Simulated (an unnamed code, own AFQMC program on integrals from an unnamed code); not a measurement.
# ZrCH5O3 (quartet): AFQMC on the coupled-cluster ladder as a fragment species, def2-SVP

Aim: compute ZrCH5O3 (quartet) with auxiliary-field quantum Monte Carlo on the same integrals as coupled cluster, and set the energies side by side.

The runs use the unnamed code, Gaussian basis, and an in-house AFQMC program on its integrals; all values are calculated; def2-SVP, frozen cores.

The runs, in order: PBE (unrestricted); CCSD(T) on UHF; r2SCAN (unrestricted); PBE0 (unrestricted); B3LYP (unrestricted); wB97M-V (unrestricted); B2PLYP (unrestricted); CCSD(T) on UHF; CCSD(T) on UHF; MP2 on UHF; PBE (unrestricted); r2SCAN (unrestricted); PBE0 (unrestricted); B3LYP (unrestricted); wB97M-V (unrestricted); B2PLYP (unrestricted); Phaseless AFQMC, CISD trial on UHF.

1 further run of the same task is left out (it didn't finish).

### Step 1. What is computed

The geometry is a PBE0/def2-SVP stationary point (not a proven minimum). No spin-orbit coupling is included. Elements past krypton take def2 core potentials.

10 atoms, charge 0, spin multiplicity 4.

Atoms are counted from 1 here; the program's logs count them from 0.

Bond lengths: C1–O2 1.354 Å, C1–H6 1.103 Å, C1–H7 1.117 Å, C1–H8 1.112 Å, O2–Zr3 2.391 Å, Zr3–O4 1.947 Å, Zr3–O5 1.963 Å, O4–H9 0.955 Å, O5–H10 0.956 Å. Angles: O2–C1–H6 113.5°, O2–C1–H7 106.0°, O2–C1–H8 110.7°, H6–C1–H7 110.1°, H6–C1–H8 113.0°, H7–C1–H8 102.8°, C1–O2–Zr3 121.1°, O2–Zr3–O4 122.3°, O2–Zr3–O5 86.5°, O4–Zr3–O5 150.9°, Zr3–O4–H9 167.6°, Zr3–O5–H10 160.1°.

### Step 2. PBE (unrestricted)

Input file in.yaml:

```yaml
crystal:
  periodic: [false, false, false]
  atoms:
    - {symbol: C, position_ang: [-0.205605, -1.373342, 1.522286]}
    - {symbol: O, position_ang: [0.783933, -1.233676, 0.608229]}
    - {symbol: Zr, position_ang: [0.543470, 0.239552, -1.259371]}
    - {symbol: O, position_ang: [1.818778, 1.662487, -1.631708]}
    - {symbol: O, position_ang: [-0.993544, -0.865977, -1.778666]}
    - {symbol: H, position_ang: [0.053796, -2.054200, 2.350002]}
    - {symbol: H, position_ang: [-1.087419, -1.768796, 0.962933]}
    - {symbol: H, position_ang: [-0.560542, -0.379537, 1.872539]}
    - {symbol: H, position_ang: [2.346107, 2.371706, -1.994543]}
    - {symbol: H, position_ang: [-1.700325, -1.230337, -2.309292]}
basis:
  gaussian: {orbitals: def2-SVP}
magnetization: {spin_polarized: true, initial_magnetization: 3}
hamiltonian: {xc: {name: PBE}}
output: {orbitals: {seedname: orbitals}}
```

The run is started by

```console
> dft run in.yaml --threads 1 --pin off --events-out ev --progress --plain --max-ram 5632MiB --backend cpu
```

The program printed:

```text
Functional definition: PBE
  name "PBE"
  cite "Perdew, Burke & Ernzerhof, Phys. Rev. Lett. 77, 3865 (1996) doi:10.1103/PhysRevLett.77.3865"
  parent pbe
  parameter kappa = 0.804
  parameter beta = 0.06672455060314922
  exchange = pbe_x(kappa = kappa, mu = beta*pi^2/3)
  correlation = pbe_c(beta = beta)
1155 factors; their error is unknown
mean field evaluation 1: about -8511.3613 eV, gradient 6.3e1 eV
mean field evaluation 2: about -8365.8018 eV, gradient 1.6e2 eV
mean field evaluation 4: about -8525.0537 eV, gradient 1.7e1 eV
mean field evaluation 8: about -8526.3032 eV, gradient 1.8e0 eV
mean field evaluation 16: about -8526.2864 eV, gradient 7.2e-3 eV
mean field evaluation 32: about -8518.7466 eV, gradient 3.2e1 eV
mean field evaluation 64: about -8525.7084 eV, gradient 5.8e0 eV
mean field evaluation 96: about -8523.7952 eV, gradient 3.8e0 eV
mean field -8526.28641350 eV, -313.3352463714 hartree, gradient 1.2e-5 eV, S^2 3.754876; 8 other end points of the search recorded, 0 dependent functions left out
reference -8526.28648786 eV, -313.3352491044 hartree; 25, 22 occupied and 87, 90 virtual orbitals, 1155 factors
Total energy: -8526.28648786 eV, -313.3352491044 hartree
```

It took 17 s on 1 thread of AMD EPYC 7R13 (Zen 3), shared host; peak memory 4.2 GiB.

From the report: ⟨S²⟩ of the determinant 3.755 (pure quartet: 3.75).

### Step 3. CCSD(T) on UHF

in.yaml: that of step 2 with these lines changed.

```diff
@@ -16,3 +16,2 @@
 magnetization: {spin_polarized: true, initial_magnetization: 3}
-hamiltonian: {xc: {name: PBE}}
-output: {orbitals: {seedname: orbitals}}
+correlation: {method: ccsd_t, electrons: outside_noble_gas, hamiltonian_folder: ham}
```

The run is started by

```console
> dft run in.yaml --threads 1 --pin off --events-out ev --progress --plain --max-ram 16896MiB --backend cuda --devices 0, --max-vram 18GiB
```

The program printed (excerpt; [...] marks lines left out):

```text
Functional definition: HF
  name "HF"
  cite "Fock, Z. Phys. 61, 126 (1930) doi:10.1007/BF01340294"
  parent pbe
[...]
1123 factors; integrals over basis functions are off by at most 1.3e-3 eV
[...]
mean field -8482.37397785 eV, -311.7214941264 hartree, gradient 3.2e-6 eV, S^2 3.766601; 11 other end points of the search recorded, 0 dependent functions left out
determinant -8482.37397785 eV, -311.7214941264 hartree, with singles and doubles -8503.59506621 eV, -312.5013547394 hartree
determinant -8481.89518802 eV, -311.7038989248 hartree, with singles and doubles -8503.07683688 eV, -312.4823101630 hartree
determinant -8481.63340871 eV, -311.6942787125 hartree, with singles and doubles -8502.85980124 eV, -312.4743342500 hartree
determinant -8480.27788227 eV, -311.6444640347 hartree, with singles and doubles -8501.46220765 eV, -312.4229736332 hartree
determinant -8480.03190273 eV, -311.6354244532 hartree, with singles and doubles -8501.34716170 eV, -312.4187457723 hartree
determinant -8482.37397785 eV, -311.7214941264 hartree, with singles and doubles -8503.60019782 eV, -312.5015433227 hartree
determinant -8481.89518802 eV, -311.7038989248 hartree, with singles and doubles -8503.08107518 eV, -312.4824659176 hartree
8 core orbitals not correlated: weight in the atoms' cores, before any rotation towards them, 0.892 or more for the frozen orbitals, at most 0.123 for the correlated occupied ones
reference -8482.37397785 eV, -311.7214941264 hartree; 17, 14 occupied and 87, 90 virtual orbitals, 1123 factors
second order -20.09262310 eV of doubles, -0.00000000 eV of singles
cycle   1  -21.22622264 eV  change   -2.7e-6 eV  update   5.4e-6
perturbative correction -0.53782753 eV, -0.0197647971 hartree
Total energy: -8504.13802802 eV, -312.5213082179 hartree
```

It took 28 s on 1 × NVIDIA H100 80GB HBM3 with 1 thread of AMD EPYC 7R13 (Zen 3), shared host; peak host memory 4.2 GiB.

From the report: ⟨S²⟩ of the determinant 3.767 (pure quartet: 3.75); correlation -21.7641 eV; T1 0.022; largest double amplitude 0.02.

This run also writes the integrals to the folder ham.

### Step 4. r2SCAN (unrestricted)

in.yaml: that of step 3 with these lines changed.

```diff
@@ -16,2 +16,2 @@
 magnetization: {spin_polarized: true, initial_magnetization: 3}
-correlation: {method: ccsd_t, electrons: outside_noble_gas, hamiltonian_folder: ham}
+hamiltonian: {xc: {name: r2SCAN}}
```

The run is started by

```console
> dft run in.yaml --threads 1 --pin off --events-out ev --progress --plain --max-ram 5632MiB --backend cpu
```

The program printed (excerpt; [...] marks lines left out):

```text
Functional definition: r2SCAN
  name "r2SCAN"
  cite "Furness, Kaplan, Ning, Perdew & Sun, J. Phys. Chem. Lett. 11, 8208 (2020) doi:10.1021/acs.jpclett.0c02405"
  cite "Furness, Kaplan, Ning, Perdew & Sun, J. Phys. Chem. Lett. 11, 9248 (2020) doi:10.1021/acs.jpclett.0c03077"
  parent r2scan
[...]
1155 factors; their error is unknown
[...]
mean field -8530.88248065 eV, -313.5041487240 hartree, gradient 1.3e-5 eV, S^2 3.758991; 8 other end points of the search recorded, 0 dependent functions left out
reference -8530.88252697 eV, -313.5041504264 hartree; 25, 22 occupied and 87, 90 virtual orbitals, 1155 factors
Total energy: -8530.88252697 eV, -313.5041504264 hartree
```

Run time: 26 s. Hardware: 1 thread of AMD EPYC 7R13 (Zen 3), shared host; peak memory 4.2 GiB.

From the report: ⟨S²⟩ of the determinant 3.759 (pure quartet: 3.75).

### Step 5. PBE0 (unrestricted)

in.yaml: that of step 4 with these lines changed.

```diff
@@ -16,2 +16,3 @@
 magnetization: {spin_polarized: true, initial_magnetization: 3}
-hamiltonian: {xc: {name: r2SCAN}}
+hamiltonian: {xc: {name: PBE0}}
+output: {orbitals: {seedname: orbitals}}
```

Launched as before.

The program printed (excerpt; [...] marks lines left out):

```text
Functional definition: PBE0
  name "PBE0"
  cite "Adamo & Barone, J. Chem. Phys. 110, 6158 (1999) doi:10.1063/1.478522"
  cite "Perdew, Burke & Ernzerhof, Phys. Rev. Lett. 77, 3865 (1996) doi:10.1103/PhysRevLett.77.3865"
  parent pbe
[...]
1123 factors; integrals over basis functions are off by at most 1.3e-3 eV
[...]
mean field -8525.67498265 eV, -313.3127767024 hartree, gradient 2.7e-5 eV, S^2 3.757461; 4 other end points of the search recorded, 0 dependent functions left out
reference -8525.67503949 eV, -313.3127787913 hartree; 25, 22 occupied and 87, 90 virtual orbitals, 1123 factors
Total energy: -8525.67503949 eV, -313.3127787913 hartree
```

It took 16 s on 1 thread of AMD EPYC 7R13 (Zen 3), shared host; peak memory 4.2 GiB.

From the report: ⟨S²⟩ of the determinant 3.757 (pure quartet: 3.75).

### Step 6. B3LYP (unrestricted)

in.yaml: that of step 5 with these lines changed.

```diff
@@ -16,3 +16,2 @@
 magnetization: {spin_polarized: true, initial_magnetization: 3}
-hamiltonian: {xc: {name: PBE0}}
-output: {orbitals: {seedname: orbitals}}
+hamiltonian: {xc: {name: B3LYP}}
```

Same command.

The program printed (excerpt; [...] marks lines left out):

```text
Functional definition: B3LYP
  name "B3LYP"
  cite "Stephens, Devlin, Chabalowski & Frisch, J. Phys. Chem. 98, 11623 (1994) doi:10.1021/j100096a001"
  cite "Becke, Phys. Rev. A 38, 3098 (1988) doi:10.1103/PhysRevA.38.3098"
  cite "Lee, Yang & Parr, Phys. Rev. B 37, 785 (1988) doi:10.1103/PhysRevB.37.785"
  cite "Vosko, Wilk & Nusair, Can. J. Phys. 58, 1200 (1980) doi:10.1139/p80-159"
[...]
1123 factors; integrals over basis functions are off by at most 1.3e-3 eV
[...]
mean field -8534.39080734 eV, -313.6330773519 hartree, gradient 1.5e-5 eV, S^2 3.755461; 4 other end points of the search recorded, 0 dependent functions left out
reference -8534.39112311 eV, -313.6330889560 hartree; 25, 22 occupied and 87, 90 virtual orbitals, 1123 factors
Total energy: -8534.39112311 eV, -313.6330889560 hartree
```

It took 15 s on 1 thread of AMD EPYC 7R13 (Zen 3), shared host; peak memory 4.2 GiB.

From the report: ⟨S²⟩ of the determinant 3.755 (pure quartet: 3.75).

### Step 7. wB97M-V (unrestricted)

in.yaml: that of step 6 with these lines changed.

```diff
@@ -16,2 +16,3 @@
 magnetization: {spin_polarized: true, initial_magnetization: 3}
-hamiltonian: {xc: {name: B3LYP}}
+hamiltonian: {xc: {name: wB97M-V}}
+output: {orbitals: {seedname: orbitals}}
```

The command is unchanged.

The program printed (excerpt; [...] marks lines left out):

```text
Functional definition: wB97M-V
  name "wB97M-V"
  cite "Mardirossian & Head-Gordon, J. Chem. Phys. 144, 214110 (2016) doi:10.1063/1.4952647"
  cite "Becke, J. Chem. Phys. 107, 8554 (1997) doi:10.1063/1.475007"
  cite "Vydrov & Van Voorhis, J. Chem. Phys. 133, 244103 (2010) doi:10.1063/1.3521275"
  # Of w^i u^j: cxij and so on, Table III.
[...]
  gx(w, u) = 1 - cx + cx01*u + cx10*w
  gss(w, u) = css00 + css04*u^4 + css10*w + css20*w^2 + css43*w^4*u^3
  gos(w, u) = cos00 + cos10*w + (cos20 + cos21*u)*w^2 + (cos60 + cos61*u)*w^6
[...]
      + integral(e_c_pw_mod_opposite_spin*gos(b97_w_opposite, b97_u_opposite)) + vv10(b, c)
1123 factors; integrals over basis functions are off by at most 1.3e-3 eV
284 factors; integrals over basis functions are off by at most 1.3e-5 eV
[...]
mean field -8528.73207190 eV, -313.4251226600 hartree, gradient 2.9e-5 eV, S^2 3.755348; 4 other end points of the search recorded, 0 dependent functions left out
reference -8528.73215210 eV, -313.4251256075 hartree; 25, 22 occupied and 87, 90 virtual orbitals, 1123 factors
Total energy: -8528.73215210 eV, -313.4251256075 hartree
```

It took 58 s on 1 thread of AMD EPYC 7R13 (Zen 3), shared host; peak memory 4.2 GiB.

From the report: ⟨S²⟩ of the determinant 3.755 (pure quartet: 3.75).

### Step 8. B2PLYP (unrestricted)

in.yaml: that of step 7 with these lines changed.

```diff
@@ -16,3 +16,3 @@
 magnetization: {spin_polarized: true, initial_magnetization: 3}
-hamiltonian: {xc: {name: wB97M-V}}
-output: {orbitals: {seedname: orbitals}}
+hamiltonian: {xc: {name: B2PLYP}}
+correlation: {electrons: outside_noble_gas}
```

The command is unchanged.

The program printed (excerpt; [...] marks lines left out):

```text
Functional definition: B2PLYP
  name "B2PLYP"
  cite "Grimme, J. Chem. Phys. 124, 034108 (2006) doi:10.1063/1.2148954"
  cite "Becke, Phys. Rev. A 38, 3098 (1988) doi:10.1103/PhysRevA.38.3098"
  cite "Lee, Yang & Parr, Phys. Rev. B 37, 785 (1988) doi:10.1103/PhysRevB.37.785"
[...]
1123 factors; integrals over basis functions are off by at most 1.3e-3 eV
[...]
mean field -8516.00023479 eV, -312.9572362761 hartree, gradient 7.8e-6 eV, S^2 3.759166; 4 other end points of the search recorded, 0 dependent functions left out
8 core orbitals not correlated: weight in the atoms' cores, before any rotation towards them, 0.943 or more for the frozen orbitals, at most 0.046 for the correlated occupied ones
reference -8516.00043297 eV, -312.9572435593 hartree; 17, 14 occupied and 87, 90 virtual orbitals, 1123 factors
second order -24.96695522 eV of doubles, -0.00000000 eV of singles
Total energy: -8522.74151088 eV, -313.2049736032 hartree
```

Wall time 17 s (1 thread of AMD EPYC 7R13 (Zen 3), shared host); peak memory 4.2 GiB.

From the report: ⟨S²⟩ of the determinant 3.759 (pure quartet: 3.75).

### Step 9. CCSD(T) on UHF

in.yaml: that of step 8 with these lines changed.

```diff
@@ -14,5 +14,4 @@
 basis:
-  gaussian: {orbitals: def2-SVP}
+  gaussian: {orbitals: def2-TZVPP}
 magnetization: {spin_polarized: true, initial_magnetization: 3}
-hamiltonian: {xc: {name: B2PLYP}}
-correlation: {electrons: outside_noble_gas}
+correlation: {method: ccsd_t, electrons: outside_noble_gas}
```

The run is started by

```console
> dft run in.yaml --threads 1 --pin off --events-out ev --progress --plain --max-ram 16896MiB --backend cuda --devices 0, --max-vram 18GiB
```

The program printed (excerpt; [...] marks lines left out):

```text
Functional definition: HF
  name "HF"
  cite "Fock, Z. Phys. 61, 126 (1930) doi:10.1007/BF01340294"
  parent pbe
[...]
1562 factors; integrals over basis functions are off by at most 9.6e-4 eV
[...]
mean field -8491.58254785 eV, -312.0599028321 hartree, gradient 3.9e-6 eV, S^2 3.768731; 13 other end points of the search recorded, 0 dependent functions left out
determinant -8491.58254785 eV, -312.0599028321 hartree, with singles and doubles -8518.25212214 eV, -313.0399916100 hartree
determinant -8491.11753742 eV, -312.0428140141 hartree, with singles and doubles -8517.75064221 eV, -313.0215625625 hartree
determinant -8490.85682741 eV, -312.0332330979 hartree, with singles and doubles -8517.54202849 eV, -313.0138961497 hartree
determinant -8489.76181719 eV, -311.9929922144 hartree, with singles and doubles -8516.47425942 eV, -312.9746563601 hartree
determinant -8489.33264404 eV, -311.9772203922 hartree, with singles and doubles -8515.98514310 eV, -312.9566816667 hartree
determinant -8488.96142151 eV, -311.9635782158 hartree, with singles and doubles -8515.54562304 eV, -312.9405296025 hartree
determinant -8491.58254785 eV, -312.0599028321 hartree, with singles and doubles -8518.13069403 eV, -313.0355292091 hartree
determinant -8491.11753742 eV, -312.0428140141 hartree, with singles and doubles -8517.62577491 eV, -313.0169737739 hartree
8 core orbitals not correlated: weight in the atoms' cores, before any rotation towards them, 0.861 or more for the frozen orbitals, at most 0.173 for the correlated occupied ones
reference -8491.58254785 eV, -312.0599028321 hartree; 17, 14 occupied and 225, 228 virtual orbitals, 1562 factors
second order -25.69395890 eV of doubles, -0.00000000 eV of singles
cycle   1  -26.54814664 eV  change   -4.6e-7 eV  update   5.7e-6
perturbative correction -1.00074843 eV, -0.0367768265 hartree
Total energy: -8519.13144292 eV, -313.0723060526 hartree
```

Run time: 2.3 min. Hardware: 1 × NVIDIA H100 80GB HBM3 with 1 thread of AMD EPYC 7R13 (Zen 3), shared host; peak host memory 4.2 GiB.

From the report: ⟨S²⟩ of the determinant 3.769 (pure quartet: 3.75); correlation -27.5489 eV; T1 0.022; largest double amplitude 0.02.

### Step 10. CCSD(T) on UHF

in.yaml: that of step 9 with these lines changed.

```diff
@@ -14,3 +14,3 @@
 basis:
-  gaussian: {orbitals: def2-TZVPP}
+  gaussian: {orbitals: "def2-QZVPP.json"}
 magnetization: {spin_polarized: true, initial_magnetization: 3}
```

The command is unchanged.

The program printed:

```text
Functional definition: HF
  name "HF"
  cite "Fock, Z. Phys. 61, 126 (1930) doi:10.1007/BF01340294"
  parent pbe
  exchange = exact_x
  correlation = 0
Error: with its integrals the run needs 17.86 GiB of memory, and 16.50 GiB are given
refused for memory
```

It took 1.2 s on 1 × NVIDIA H100 80GB HBM3 with 1 thread of AMD EPYC 7R13 (Zen 3), shared host; peak host memory 4.2 GiB.

The run was refused for memory; it gives no energy for the table.

### Step 11. MP2 on UHF

in.yaml: that of step 10 with these lines changed.

```diff
@@ -16,2 +16,2 @@
 magnetization: {spin_polarized: true, initial_magnetization: 3}
-correlation: {method: ccsd_t, electrons: outside_noble_gas}
+correlation: {method: mp2, electrons: outside_noble_gas}
```

The command is unchanged.

The program printed (excerpt; [...] marks lines left out):

```text
Functional definition: HF
  name "HF"
  cite "Fock, Z. Phys. 61, 126 (1930) doi:10.1007/BF01340294"
  parent pbe
[...]
2823 factors; integrals over basis functions are off by at most 7.0e-4 eV
[...]
mean field -8491.99148253 eV, -312.0749309043 hartree, gradient 4.7e-6 eV, S^2 3.769134; 7 other end points of the search recorded, 0 dependent functions left out
8 core orbitals not correlated: weight in the atoms' cores, before any rotation towards them, 0.856 or more for the frozen orbitals, at most 0.178 for the correlated occupied ones
reference -8491.99148253 eV, -312.0749309043 hartree; 17, 14 occupied and 434, 437 virtual orbitals, 2823 factors
second order -27.69940749 eV of doubles, -0.00000000 eV of singles
Total energy: -8519.69089002 eV, -313.0928653542 hartree
```

It took 21 s on 1 × NVIDIA H100 80GB HBM3 with 1 thread of AMD EPYC 7R13 (Zen 3), shared host; peak host memory 4.2 GiB.

From the report: ⟨S²⟩ of the determinant 3.769 (pure quartet: 3.75).

### Step 12. PBE (unrestricted)

in.yaml: that of step 11 with these lines changed.

```diff
@@ -14,4 +14,5 @@
 basis:
-  gaussian: {orbitals: "def2-QZVPP.json"}
+  gaussian: {orbitals: def2-TZVP}
 magnetization: {spin_polarized: true, initial_magnetization: 3}
-correlation: {method: mp2, electrons: outside_noble_gas}
+hamiltonian: {xc: {name: PBE}}
+output: {orbitals: {seedname: orbitals}}
```

The command is unchanged.

The program printed:

```text
Functional definition: PBE
  name "PBE"
  cite "Perdew, Burke & Ernzerhof, Phys. Rev. Lett. 77, 3865 (1996) doi:10.1103/PhysRevLett.77.3865"
  parent pbe
  parameter kappa = 0.804
  parameter beta = 0.06672455060314922
  exchange = pbe_x(kappa = kappa, mu = beta*pi^2/3)
  correlation = pbe_c(beta = beta)
1174 factors; their error is unknown
mean field evaluation 1: about -8516.5906 eV, gradient 7.3e1 eV
mean field evaluation 2: about -8352.8917 eV, gradient 1.7e2 eV
mean field evaluation 4: about -8532.4682 eV, gradient 2.2e1 eV
mean field evaluation 8: about -8534.9370 eV, gradient 8.2e0 eV
mean field evaluation 16: about -8535.2196 eV, gradient 2.6e-1 eV
mean field evaluation 32: about -8535.2198 eV, gradient 4.2e-5 eV
mean field evaluation 64: about -8535.0509 eV, gradient 2.7e0 eV
mean field evaluation 96: about -8532.9776 eV, gradient 3.1e0 eV
mean field -8535.21980265 eV, -313.6635423677 hartree, gradient 2.4e-5 eV, S^2 3.755224; 10 other end points of the search recorded, 0 dependent functions left out
reference -8535.21988207 eV, -313.6635452864 hartree; 25, 22 occupied and 169, 172 virtual orbitals, 1174 factors
Total energy: -8535.21988207 eV, -313.6635452864 hartree
```

It took 13 s on 1 × NVIDIA H100 80GB HBM3 with 1 thread of AMD EPYC 7R13 (Zen 3), shared host; peak host memory 4.2 GiB.

From the report: ⟨S²⟩ of the determinant 3.755 (pure quartet: 3.75).

### Step 13. r2SCAN (unrestricted)

in.yaml: that of step 12 with these lines changed.

```diff
@@ -16,3 +16,2 @@
 magnetization: {spin_polarized: true, initial_magnetization: 3}
-hamiltonian: {xc: {name: PBE}}
-output: {orbitals: {seedname: orbitals}}
+hamiltonian: {xc: {name: r2SCAN}}
```

Same command.

The program printed (excerpt; [...] marks lines left out):

```text
Functional definition: r2SCAN
  name "r2SCAN"
  cite "Furness, Kaplan, Ning, Perdew & Sun, J. Phys. Chem. Lett. 11, 8208 (2020) doi:10.1021/acs.jpclett.0c02405"
  cite "Furness, Kaplan, Ning, Perdew & Sun, J. Phys. Chem. Lett. 11, 9248 (2020) doi:10.1021/acs.jpclett.0c03077"
  parent r2scan
[...]
1174 factors; their error is unknown
[...]
mean field -8539.92165477 eV, -313.8363322458 hartree, gradient 1.5e-5 eV, S^2 3.759941; 8 other end points of the search recorded, 0 dependent functions left out
reference -8539.92169437 eV, -313.8363337012 hartree; 25, 22 occupied and 169, 172 virtual orbitals, 1174 factors
Total energy: -8539.92169437 eV, -313.8363337012 hartree
```

It took 6.5 s on 1 × NVIDIA H100 80GB HBM3 with 1 thread of AMD EPYC 7R13 (Zen 3), shared host; peak host memory 4.2 GiB.

From the report: ⟨S²⟩ of the determinant 3.760 (pure quartet: 3.75).

(Part 1 of 2 ends here.)
